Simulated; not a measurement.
# KNaBi2O6: where the electrons are

Aim: see in KNaBi2O6 how the density differs from that of free atoms, which states sit where, how the density follows a moved atom and where a hole goes. The geometry is as listed and is not relaxed.

Program: an electronic-structure code. Level of theory: DFT PBEsol, scalar-relativistic, plane waves, PAW. These are calculated values, not measurements.

**1. The starting structure**

Symmetry: Cmmm, No. 65, orthorhombic system. The conventional cell has a = 8.282 Å, b = 8.355 Å, c = 4.289 Å, α = 90.00°, β = 90.00°, γ = 90.00°. K (site symmetry mmm) is surrounded by 8 O at 2.65 to 2.94 Å. Na (site symmetry mmm) has 8 O at 2.60 to 2.94 Å as nearest neighbours. Bi (site symmetry 2/m) is surrounded by 6 O at 2.14 to 2.17 Å. O (site symmetry 2/m) is surrounded by 2 Bi at 2.14 Å and 2 K at 2.94 Å and 2 Na at 2.94 Å. O (site symmetry m2m) has 2 Bi at 2.14 Å and 2 K at 2.65 Å as nearest neighbours. Around O (site symmetry 2mm) lie 2 Bi at 2.17 Å and 2 Na at 2.60 Å.

Coordinates:

```xyz
10
Lattice="4.1410 -4.1773 0.0000 4.1410 4.1773 0.0000 0.0000 0.0000 4.2889" Properties=species:S:1:pos:R:3 pbc="T T T"
K     4.1410    0.0000    2.1444
Na    0.0000    0.0000    2.1444
Bi    2.0705    2.0886    0.0000
Bi    2.0705   -2.0886    0.0000
O     2.0705    2.0886    2.1444
O     2.0705   -2.0886    2.1444
O     4.1410    1.5567    0.0000
O     4.1410   -1.5567    0.0000
O     6.8048    0.0000    0.0000
O     1.4771    0.0000    0.0000
```

The structure comes from the Materials Project (structure only).

**2. The base run**

Input file input.yaml:

```yaml
crystal:
  lattice:
    - [4.14096191, -4.17725637, 0.0]
    - [4.14096191, 4.17725637, 0.0]
    - [0.0, 0.0, 4.28888212]
  atoms:
    - { symbol: K, position: [0.5, 0.5, 0.5] }
    - { symbol: Na, position: [0.0, 0.0, 0.5] }
    - { symbol: Bi, position: [0.0, 0.5, 0.0] }
    - { symbol: Bi, position: [0.5, 0.0, 0.0] }
    - { symbol: O, position: [0.0, 0.5, 0.5] }
    - { symbol: O, position: [0.5, 0.0, 0.5] }
    - { symbol: O, position: [0.31366603, 0.68633397, 0.0] }
    - { symbol: O, position: [0.68633397, 0.31366603, 0.0] }
    - { symbol: O, position: [0.82164682, 0.82164682, 0.0] }
    - { symbol: O, position: [0.17835318, 0.17835318, 0.0] }
basis:
  ecutwfc: 420
  fft_grid_basis: typed
kpoints:
  mp_grid: { grid: [4, 4, 6] }
hamiltonian:
  xc: pbesol
  pseudopotentials: { kind: paw }
scf:
  occupations: { method: gaussian, width: 0.05 }
output:
  forces: true
  stress: true
  eigenvalues: true
  bader: true
  write_density: true
  volumetric_format: npy
  elf: true
```

Launch:

```bash
$ dft run input.yaml --threads 2 --pin off --max-ram 4096MiB --backend cpu --events-out ev --progress --plain --runs-dir out
```

The log of the run, cut to the lines that bear on the results:

```text
Warning: RAYON_NUM_THREADS=2 ignored (pool sized by the plan → 2); use --threads N
[...]
Pseudopotentials: kind: paw
Pseudopotential: K, paw, valence charge 9, recommended cutoff 420 eV (normal), K.paw
Pseudopotential: Na, paw, valence charge 9, recommended cutoff 420 eV (normal), Na.paw
Pseudopotential: Bi, paw, valence charge 15, recommended cutoff 420 eV (normal), Bi.paw
Pseudopotential: O, paw, valence charge 6, recommended cutoff 420 eV (normal), O.paw
Functional definition: PBEsol
[...]
Crystal: 10 atoms, lattice volume = 148.377 Å³
Basis set: ecut = 420 eV, 2875 PW (Γ), exchange–correlation on 80×80×60 points (8 copies of the dense FFT grid, shifted against one another)
Bands: 52, of which v1, the nominal top of the filled ones, is band 42 counted from 1 (41 counted from 0)
Symmetry: 8 space group operations
Space group: Cmmm (ITA 65), of the structure as read, at distance tolerance 5.3e-5 Å
k-points: 28 of 96
[...]
SCF iter   1: F=—  HF=-30836.780795 eV  |F-HF|=—  |Δ(HF+E_count)|=         —  Δρ=1.82e-2  dr2=4.74e-1  ethr=1.77e-3  ⟨swp⟩=6.7  Hψ=6392  notcnv=0  defer=12
[...]
SCF iter   7: F=-30836.673823 eV  HF=-30836.673823 eV  |F-HF|=1.65e-8  |Δ(HF+E_count)|=   3.85e-8  Δρ=5.78e-6  dr2=2.37e-8  ethr=1.19e-10  ⟨swp⟩=11.8  Hψ=7586  notcnv=0
[...]
SCF converged after 7 iterations
Free energy (F): -30836.673823 eV
[...]
E sigma→0 (E₀):  -30836.672083 eV
Entropy (-TS):   -0.003479 eV (-0.348 meV/atom)
Fermi energy:    6.376392 eV
[...]
--- Forces (eV/Å), atoms counted from 1 ---
  atom   1  K      0.00000000     0.00000000     0.00000000
  atom   2  Na     0.00000000     0.00000000     0.00000000
  atom   3  Bi     0.00000000     0.00000000     0.00000000
  atom   4  Bi    -0.00000000     0.00000000     0.00000000
  atom   5  O     -0.00000000     0.00000000     0.00000000
  atom   6  O     -0.00000000    -0.00000000     0.00000000
  atom   7  O      0.00000000     0.17084195     0.00000000
  atom   8  O     -0.00000000    -0.17084195    -0.00000000
[...]
--- Stress (GPa, compression-positive) ---
       -5.078422       0.000000       0.000000
        0.000000      -5.235026       0.000000
        0.000000       0.000000      -4.496854
  P = ⅓ Tr σ = -4.9368 GPa (-49.368 kbar)
--- Band table (eV; the first three rows and the last of 28) ---
[...]
--- Bader charges: 10 sites ---
  site symbol  charge [e]  shift [e]
     0      K      0.8237     0.0000
     1     Na      0.8917     0.0001
     2     Bi      2.3672     0.0017
     3     Bi      2.3672     0.0017
     4      O     -1.1302     0.0006
     5      O     -1.1302     0.0006
     6      O     -1.0466     0.0008
     7      O     -1.0466     0.0008
     8      O     -1.0480     0.0002
     9      O     -1.0480     0.0002
  estimated error of the sums over rays = 6.0e-4 e
```

Wall time 72 s (2 threads of Arm Neoverse N1, shared host); peak memory 0.51 GiB.

**3. Density, ELF and deformation density**

The maps below are laid out on this run's own conventional cell (a, b, c = 8.282, 8.355, 4.289 Å).

Density in a lattice plane of the grid's cell (edges 8.28 and 8.35 Å, at 0.500 of the third edge), which holds K and Na and O.

Ten even steps from '0' (0.01 e/Å³) to '9' (20.62 e/Å³):
```
410000000001110000000001
000000000000000000000000
000000000000000000000000
000001210000000001210000
000002320000000002320000
000001210000000001210000
000000000000000000000000
000000000000000000000000
110000000001410000000001
110000000005950000000001
110000000001410000000001
000000000000000000000000
000000000000000000000000
000001210000000001210000
000002320000000002320000
000001210000000001210000
000000000000000000000000
000000000000000000000000
410000000001110000000001
950000000001110000000005
```
Columns run along the first of these edges and rows up along the second, over one cell in 24 and 20 even steps from the bottom left corner. Atoms in the plane (fractional): K at (0.00, 0.50), K at (0.50, 0.00), Na at (0.00, 0.00), Na at (0.50, 0.50), O at (0.25, 0.25), O at (0.75, 0.75), O at (0.25, 0.75), O at (0.75, 0.25).

ELF in the same plane.

Ten even steps from ' ' (0.01) to '@' (0.87):
```
**##==            ++@@@@@@@@@@++            ==##
==::    ..--==--    ++@@@@@@++    --==--..    ::
      --##%%@@%%**..  ..::..  ..**%%@@%%##--    
    ::**@@@@@@@@@@++          ++@@@@@@@@@@**::  
    ::##@@%%--%%@@##::      ::##@@%%--%%@@##::  
      ++@@@@@@@@@@**::      ::**@@@@@@@@@@++    
::..  ..**%%@@%%##--          --##%%@@%%**..  ..
@@@@++    --==--..    ::==::    ..--==--    ++@@
@@@@@@++            ==##**##==            ++@@@@
**%%@@##..          **++..++**          ..##@@%%
@@@@@@++            ==##**##==            ++@@@@
@@@@++    --==--..    ::==::    ..--==--    ++@@
::..  ..**%%@@%%##--          --##%%@@%%**..  ..
      ++@@@@@@@@@@**::      ::**@@@@@@@@@@++    
    ::##@@%%--%%@@##::      ::##@@%%--%%@@##::  
    ::**@@@@@@@@@@++          ++@@@@@@@@@@**::  
      --##%%@@%%**..  ..::..  ..**%%@@%%##--    
==::    ..--==--    ++@@@@@@++    --==--..    ::
**##==            ++@@@@@@@@@@++            ==##
..++**          ..##@@%%**%%@@##..          **++
```
Columns run along the first of these edges and rows up along the second, over one cell in 24 and 20 even steps from the bottom left corner. Atoms in the plane (fractional): K at (0.00, 0.50), K at (0.50, 0.00), Na at (0.00, 0.00), Na at (0.50, 0.50), O at (0.25, 0.25), O at (0.75, 0.75), O at (0.25, 0.75), O at (0.75, 0.25).

Both are smooth fields of the valence electrons: close to the nuclei they are not physical.

Maxima of ELF outside the ion cores: 0.88 in the shell around O, 0.6 Å from O; 0.87 beside O, off the lines to its neighbours, 0.5 Å from O.

The reference for the deformation density is the superposition of neutral spherical atoms (taken from a run stopped after its first cycle, not shown).

Deformation density: the crystal less neutral atoms. These are valence pseudo-densities (PAW): inside the atomic spheres they are not the true ones.

Deformation density in a lattice plane of the grid's cell (edges 5.88 and 5.88 Å, at 0.500 of the third edge), which holds K and Na and O.

Values in 10⁻³ e/Å³, 12 rows by 12 columns:
```
-11.29 -11.03 -21.21 -10.19  34 148 298.01 143.45  31.74 -10.01 -20.20 -12.95
-18.52 -21.21 -21.20 -15.15   1.17  34.62  62.95  34.73   0.54 -13.96 -18.91 -20.20
 -6.55 -10.19 -15.15 -15.44 -12  -6.11  -0.92  -5.17 -12.66 -15.31 -13.96 -10.01
 58.85  34   1.17 -12 -14.23  -9.30  -3.18  -5.29 -13.14 -12.66   0.54  31.74
269.69 148  34.62  -6.11  -9.30  -7.30 -11.42  -5.09  -5.29  -5.17  34.73 143.45
-52.52 298.01  62.95  -0.92  -3.18 -11.42  -1.69 -11.42  -3.18  -0.92  62.95 298.01
269.69 143.45  34.73  -5.17  -5.29  -5.09 -11.42  -7.30  -9.30  -6.11  34.62 148.00
 58.85  31.74   0.54 -12.66 -13.14  -5.29  -3.18  -9.30 -14.23 -12   1.17  34.00
 -6.55 -10.01 -13.96 -15.31 -12.66  -5.17  -0.92  -6.11 -12 -15.44 -15.15 -10.19
-18.52 -20.20 -18.91 -13.96   0.54  34.73  62.95  34.62   1.17 -15.15 -21.20 -21.21
-11.29 -12.95 -20.20 -10.01  31.74 143.45 298.01 148  34 -10.19 -21.21 -11.03
-37.23 -11.29 -18.52  -6.55  58.85 269.69 -52.52 269.69  58.85  -6.55 -18.52 -11.29
```
Columns run along the first of these edges and rows up along the second, over one cell in 12 and 12 even steps from the bottom left corner. Atoms in the plane (fractional): K at (0.50, 0.50), Na at (0.00, 0.00), O at (0.00, 0.50), O at (0.50, 0.00).

**What does the deformation density say about the bonding?**

- Bi–O (2.14 Å): Δρ is +0.007 e/Å³ at the midpoint, with little build-up between the atoms.
- Na–O (2.60 Å): Δρ is +0.01 e/Å³ at the midpoint: little charge gathers at the midpoint.
- K–O (2.65 Å): Δρ is +0.01 e/Å³ at the midpoint: little charge gathers at the midpoint.
- The rearranged charge, half the integral of |Δρ|, is about 0.27 e an atom.
- Bader charges: K +0.82, Na +0.89, Bi +2.37 and O −1.13 to −1.05 e.

**Metal or insulator at this level?**

It is metallic at this level of theory.

**4. Energy-resolved densities and projections**

The windows are set from the levels of the base run, in eV from its Fermi level.

input.yaml, as its differences from that of step 2:

```diff
@@ -26,9 +26,28 @@
   occupations: { method: gaussian, width: 0.05 }
+  n_extra_bands: 10
 output:
   forces: true
-  stress: true
+  stress: false
   eigenvalues: true
-  bader: true
-  write_density: true
+  bader: false
+  write_density: false
   volumetric_format: npy
-  elf: true
+  band_densities:
+    - { e_range: [-0.25, 0.25] }
+    - { e_range: [-1.2, 0.0] }
+    - { e_range: [0.0, 1.2] }
+    - { e_range: [-11.38, -7.57] }
+    - { e_range: [-7.57, -3.79] }
+    - { e_range: [-11.39, 4.55] }
+    - { e_range: [-18.09, -14.93] }
+  dos:
+    e_range: [-30, 8]
+    de: 0.02
+    method: { smearing: { sigma: 0.03, scheme: gaussian } }
+    projected: { site_lists: { Bi: [Bi], K: [K], Na: [Na], O: [O] } }
+checkpoint:
+  read: start.run
+  write: ck
+  compress: false
+  write_wavefunctions: false
+  write_every: 100000
```

Launch:

```bash
$ dft run input.yaml --threads 2 --pin off --max-ram 4096MiB --backend cpu --events-out ev --progress --plain --runs-dir out
```

The log of the run, cut to the lines that bear on the results:

```text
Warning: RAYON_NUM_THREADS=2 ignored (pool sized by the plan → 2); use --threads N
scf.n_extra_bands = 10 over 42 filled bands (N_el = 84.0): the run solves 52 bands
[...]
[... 6 set-up lines as earlier in the session ...]
[...]
Crystal: 10 atoms, lattice volume = 148.377 Å³
Basis set: ecut = 420 eV, 2875 PW (Γ), exchange–correlation on 80×80×60 points (8 copies of the dense FFT grid, shifted against one another)
Bands: 52, of which v1, the nominal top of the filled ones, is band 42 counted from 1 (41 counted from 0)
[... 1 set-up line as earlier in the session ...]
[...]
  atom   4  Bi     0.00000000     0.00000000     0.00000000
  atom   5  O     -0.00000000     0.00000000     0.00000000
  atom   6  O     -0.00000000     0.00000000     0.00000000
  atom   7  O      0.00000000     0.17087442     0.00000000
  atom   8  O     -0.00000000    -0.17087442    -0.00000000
[...]
--- Band table (eV; the first three rows and the last of 28) ---
[...]
--- Band densities, each state counted as filled ---
  window                                       electrons  max residual (eV)  cut levels
  e_range: [-0.25, 0.25]                        1.500000             4.3e-4           0
  e_range: [-1.2, 0]                           14.104167             2.5e-6           0
  e_range: [0, 1.2]                             1.562500             4.3e-4           0
  e_range: [-11.38, -7.57]                      9.541667             2.3e-6           0
  e_range: [-7.57, -3.79]                       4.500000             2.2e-6           0
  e_range: [-11.39, 4.55]                      46.000000             4.3e-4           0
  e_range: [-18.09, -14.93]                    12.000000             1.5e-6           0
```

Wall time 13 s (2 threads of Arm Neoverse N1, shared host); peak memory 0.49 GiB.

```
window (eV from the Fermi level)                                        what it holds  electrons a cell                      main Löwdin character
               −18.1 to −14.9 eV  a separate group of bands (semicore or deep states)             12.00               O 2s (80 %) and Bi 6p (10 %)
                −11.4 to +4.5 eV                            a separate group of bands             46.00                O 2p (70 %) and K 3p (15 %)
                −11.4 to −7.6 eV         the lower third of the occupied valence band              9.54  K 3p (60 %), Bi 6s (20 %) and O 2p (15 %)
                 −7.6 to −3.8 eV        the middle third of the occupied valence band              4.50               O 2p (65 %) and Bi 6p (25 %)
                  −1.2 to 0.0 eV         the filled states just under the Fermi level             14.10                           O 2p (over 95 %)
               −0.25 to +0.25 eV                        the states at the Fermi level              1.50                           O 2p (over 95 %)
                  0.0 to +1.2 eV           the empty states just over the Fermi level              1.56               O 2p (75 %) and Bi 6s (20 %)
```

Density of the states at the Fermi level, scaled to one electron a cell, in a lattice plane of the grid's cell (edges 5.88 and 5.88 Å, at 0.500 of the third edge), which holds K and Na and O.

Values in 10⁻³ per Å³, 12 rows by 12 columns:
```
  0.15   0.08   0.31   1.41  10.02  58.74 119.18  48.39   7.96   0.78   0.10   0.00
  0.21   0.31   0.29   0.59   2.52   7.84  12.44   7.01   1.90   0.32   0.13   0.10
  1.53   1.41   0.59   0.32   0.42   0.74   1.31   1.03   0.38   0.19   0.32   0.78
 17.30  10.02   2.52   0.42   0.17   0.12   0.32   0.32   0.24   0.38   1.90   7.96
165.77  58.74   7.84   0.74   0.12   0.25   0.84   0.74   0.32   1.03   7.01  48.39
220.46 119.18  12.44   1.31   0.32   0.84   0.85   0.84   0.32   1.31  12.44 119.18
165.77  48.39   7.01   1.03   0.32   0.74   0.84   0.25   0.12   0.74   7.84  58.74
 17.30   7.96   1.90   0.38   0.24   0.32   0.32   0.12   0.17   0.42   2.52  10.02
  1.53   0.78   0.32   0.19   0.38   1.03   1.31   0.74   0.42   0.32   0.59   1.41
  0.21   0.10   0.13   0.32   1.90   7.01  12.44   7.84   2.52   0.59   0.29   0.31
  0.15   0   0.10   0.78   7.96  48.39 119.18  58.74  10.02   1.41   0.31   0.08
  0.71   0.15   0.21   1.53  17.30 165.77 220.46 165.77  17.30   1.53   0.21   0.15
```
Columns run along the first of these edges and rows up along the second, over one cell in 12 and 12 even steps from the bottom left corner. Atoms in the plane (fractional): K at (0.50, 0.50), Na at (0.00, 0.00), O at (0.00, 0.50), O at (0.50, 0.00).

Projected on a minimal set of atomic orbitals (Löwdin), they are O 2p (over 95 %). In space (atomic cells sized by Bader volumes) the density divides as O about 95 %, Bi little, K little and Na little. It nearly vanishes midway along Bi–O contacts. The states are tightly held on the atoms.

**5. Moving Na2 by 0.05 Å**

The shift is (0.035, 0.003, -0.035) Å; all periodic copies of the atom move with it.

input.yaml, as its differences from that of step 2:

```diff
@@ -7,3 +7,3 @@
     - { symbol: K, position: [0.5, 0.5, 0.5] }
-    - { symbol: Na, position: [0.0, 0.0, 0.5] }
+    - { symbol: Na, position: [0.0039230377, 0.0045501688, 0.4917169616] }
     - { symbol: Bi, position: [0.0, 0.5, 0.0] }
@@ -33,2 +33 @@
   volumetric_format: npy
-  elf: true
```

Launch:

```bash
$ dft run input.yaml --threads 2 --pin off --max-ram 4096MiB --backend cpu --events-out ev --progress --plain --runs-dir out
```

The log of the run, cut to the lines that bear on the results:

```text
Warning: RAYON_NUM_THREADS=2 ignored (pool sized by the plan → 2); use --threads N
[...]
[... 6 set-up lines as earlier in the session ...]
[...]
Crystal: 10 atoms, lattice volume = 148.377 Å³
Basis set: ecut = 420 eV, 2875 PW (Γ), exchange–correlation on 80×80×60 points (8 copies of the dense FFT grid, shifted against one another)
Bands: 52, of which v1, the nominal top of the filled ones, is band 42 counted from 1 (41 counted from 0)
Symmetry: 1 space group operations
Space group: P1 (ITA 1), of the structure as read, at distance tolerance 5.3e-5 Å
[...]
  atom   4  Bi     0.01910523    -0.04462720    -0.02298025
  atom   5  O     -0.01544340    -0.02530500    -0.00513557
  atom   6  O     -0.01181908     0.02327380    -0.00513350
  atom   7  O     -0.00138008     0.17001779     0.00727817
  atom   8  O     -0.00134123    -0.17170773     0.00734257
[...]
--- Stress (GPa, compression-positive) ---
       -5.069154       0.000203      -0.011753
        0.000203      -5.232012      -0.000235
       -0.011753      -0.000235      -4.484634
  P = ⅓ Tr σ = -4.9286 GPa (-49.286 kbar)
--- Band table (eV; the first three rows and the last of 52) ---
[...]
--- Bader charges: 10 sites ---
  site symbol  charge [e]  shift [e]
     0      K      0.8237     0.0000
     1     Na      0.8916     0.0001
     2     Bi      2.3672     0.0017
     3     Bi      2.3672     0.0017
     4      O     -1.1302     0.0006
     5      O     -1.1302     0.0006
     6      O     -1.0465     0.0008
     7      O     -1.0468     0.0008
     8      O     -1.0455     0.0002
     9      O     -1.0505     0.0002
  estimated error of the sums over rays = 6.1e-4 e
```

Run time: 98 s. Hardware: 2 threads of Arm Neoverse N1, shared host; peak memory 0.55 GiB.

Change of the density less the rigid motion of the neutral atom's own density.

About 0.01 e is rearranged in the cell. The largest gain outside the cores, 0.003 e/Å³, lies at the edge of the O core regions, and the largest loss, 0.002 e/Å³, at the edge of the O core regions.

The force on it changes by 0.06 eV/Å along the move, against it: a stiffness of about 1.2 eV/Å² for this sublattice shift.

[end of part 1 of 2]
